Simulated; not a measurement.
**Molecular dynamics of SiP₂**

The input (input.yaml):

```yaml
accuracy: low
crystal:
  lattice:
    - [5.864383, 0.0, 0.0]
    - [0.0, 5.864383, 0.0]
    - [0.0, 0.0, 5.864383]
  atoms:
    - { symbol: Si, position: [0.0, 0.0, 0.0] }
    - { symbol: Si, position: [0.5, 0.0, 0.5] }
    - { symbol: Si, position: [0.5, 0.5, 0.0] }
    - { symbol: Si, position: [0.0, 0.5, 0.5] }
    - { symbol: P, position: [0.39047, 0.39047, 0.39047] }
    - { symbol: P, position: [0.10953, 0.60953, 0.89047] }
    - { symbol: P, position: [0.89047, 0.10953, 0.60953] }
    - { symbol: P, position: [0.60953, 0.89047, 0.10953] }
    - { symbol: P, position: [0.60953, 0.60953, 0.60953] }
    - { symbol: P, position: [0.89047, 0.39047, 0.10953] }
    - { symbol: P, position: [0.10953, 0.89047, 0.39047] }
    - { symbol: P, position: [0.39047, 0.10953, 0.89047] }
basis:
  ecutwfc: 420.0
kpoints:
  mp_grid: { grid: [3, 3, 3] }
hamiltonian:
  xc: pbe
  dispersion: d3bj
scf:
  occupations: { method: fermi_dirac, width: 0.3 }
  lower_state_search: "off"
  max_iter: 85
md:
  timestep: 1.5
  n_steps: 110
  ensemble: nvt_langevin
  temperature: 3500.0
  initial_velocities: maxwell_boltzmann
  seed: 23377
  friction: 1.0
```

Run as:

```bash
$ dft run input.yaml --threads 1 --pin off --max-ram 3072MiB --backend cpu --events-out ev --progress --plain --runs-dir out
```

It starts from an unrelaxed structure (largest force component 0.27 eV/Å).

Output, in part (step lines):

```
md step     0: t =     0.00 fs  T =  3208.3 K  F+E_penalty+E_count = -8595.23508842 eV  E_kin = 4.976510 eV  (7 SCF iters)
md step     1: t =     1.50 fs  T =  2222.6 K  F+E_penalty+E_count = -8595.21291937 eV  E_kin = 3.447535 eV  (7 SCF iters)
md step     2: t =     3.00 fs  T =  4015.2 K  F+E_penalty+E_count = -8595.16241960 eV  E_kin = 6.228056 eV  (7 SCF iters)
md step     3: t =     4.50 fs  T =  3126.2 K  F+E_penalty+E_count = -8595.09819625 eV  E_kin = 4.849116 eV  (7 SCF iters)
md step     4: t =     6.00 fs  T =  3180.1 K  F+E_penalty+E_count = -8595.04889133 eV  E_kin = 4.932734 eV  (6 SCF iters)
md step     5: t =     7.50 fs  T =  4339.6 K  F+E_penalty+E_count = -8594.99470306 eV  E_kin = 6.731262 eV  (7 SCF iters)
md step     6: t =     9.00 fs  T =  1969.1 K  F+E_penalty+E_count = -8594.95889064 eV  E_kin = 3.054366 eV  (6 SCF iters)
md step     7: t =    10.50 fs  T =  3033.1 K  F+E_penalty+E_count = -8594.92506280 eV  E_kin = 4.704702 eV  (7 SCF iters)
[... lines left out ...]
```

The steps, from the saved trajectory:

| time (fs) | T (K) | potential energy less start (eV) |
| --- | --- | --- |
| 0.0 | 3208 | 0.000 |
| 4.5 | 3126 | 0.137 |
| 9.0 | 1969 | 0.276 |
| 13.5 | 3904 | 0.461 |
| 18.0 | 4369 | 0.566 |
| 22.5 | 3939 | 0.535 |
| 27.0 | 5855 | 0.750 |
| 31.5 | 4647 | 0.759 |
| 36.0 | 2734 | 0.921 |
| 40.5 | 2885 | 1.104 |
| 45.0 | 2958 | 1.289 |
| 49.5 | 3584 | 1.348 |
| 54.0 | 3119 | 1.598 |
| 58.5 | 5610 | 1.729 |
| 63.0 | 2929 | 1.789 |
| 67.5 | 3559 | 1.612 |
| 72.0 | 2452 | 1.756 |
| 76.5 | 4268 | 1.805 |
| 81.0 | 2759 | 2.304 |
| 85.5 | 3880 | 2.443 |
| 90.0 | 3913 | 2.502 |
| 94.5 | 2986 | 2.296 |
| 99.0 | 3549 | 2.534 |
| 103.5 | 3472 | 2.587 |
| 108.0 | 3285 | 2.592 |
| 112.5 | 3276 | 2.406 |
| 117.0 | 5131 | 2.222 |
| 121.5 | 3518 | 2.009 |
| 126.0 | 3144 | 2.464 |
| 130.5 | 3361 | 3.082 |
| 135.0 | 3590 | 3.177 |
| 139.5 | 4939 | 3.728 |
| 144.0 | 2374 | 3.802 |
| 148.5 | 3023 | 4.065 |
| 153.0 | 3445 | 4.216 |
| 157.5 | 3235 | 4.214 |
| 162.0 | 5051 | 3.544 |

All steps were run. A run of 0.17 ps of so small a system gives no equilibrium averages. The friction is so strong that the motion is overdamped, so the time scale means little. Limits of this set-up: coarse k mesh, low accuracy level.

Mean squared displacements from the first frame to the last, about the centre of mass: Si 0.12 Å², P 0.04 Å².

Last frame:

```xyz
12
Lattice="5.8644 0.0000 0.0000 0.0000 5.8644 0.0000 0.0000 0.0000 5.8644" Properties=species:S:1:pos:R:3
Si -0.225 -0.061 -0.118
Si 2.694 -0.163 2.972
Si 3.350 3.063 0.143
Si -0.264 2.720 2.867
P 2.114 2.012 2.296
P 0.768 3.584 5.209
P 5.112 0.246 3.572
P 3.711 4.927 0.692
P 3.741 3.483 3.455
P 5.391 2.153 0.715
P 0.692 5.063 2.323
P 2.485 0.575 5.177
```

The run took 16 min on 1 thread of Arm Neoverse V2 (shared host), peak memory 0.55 GiB.
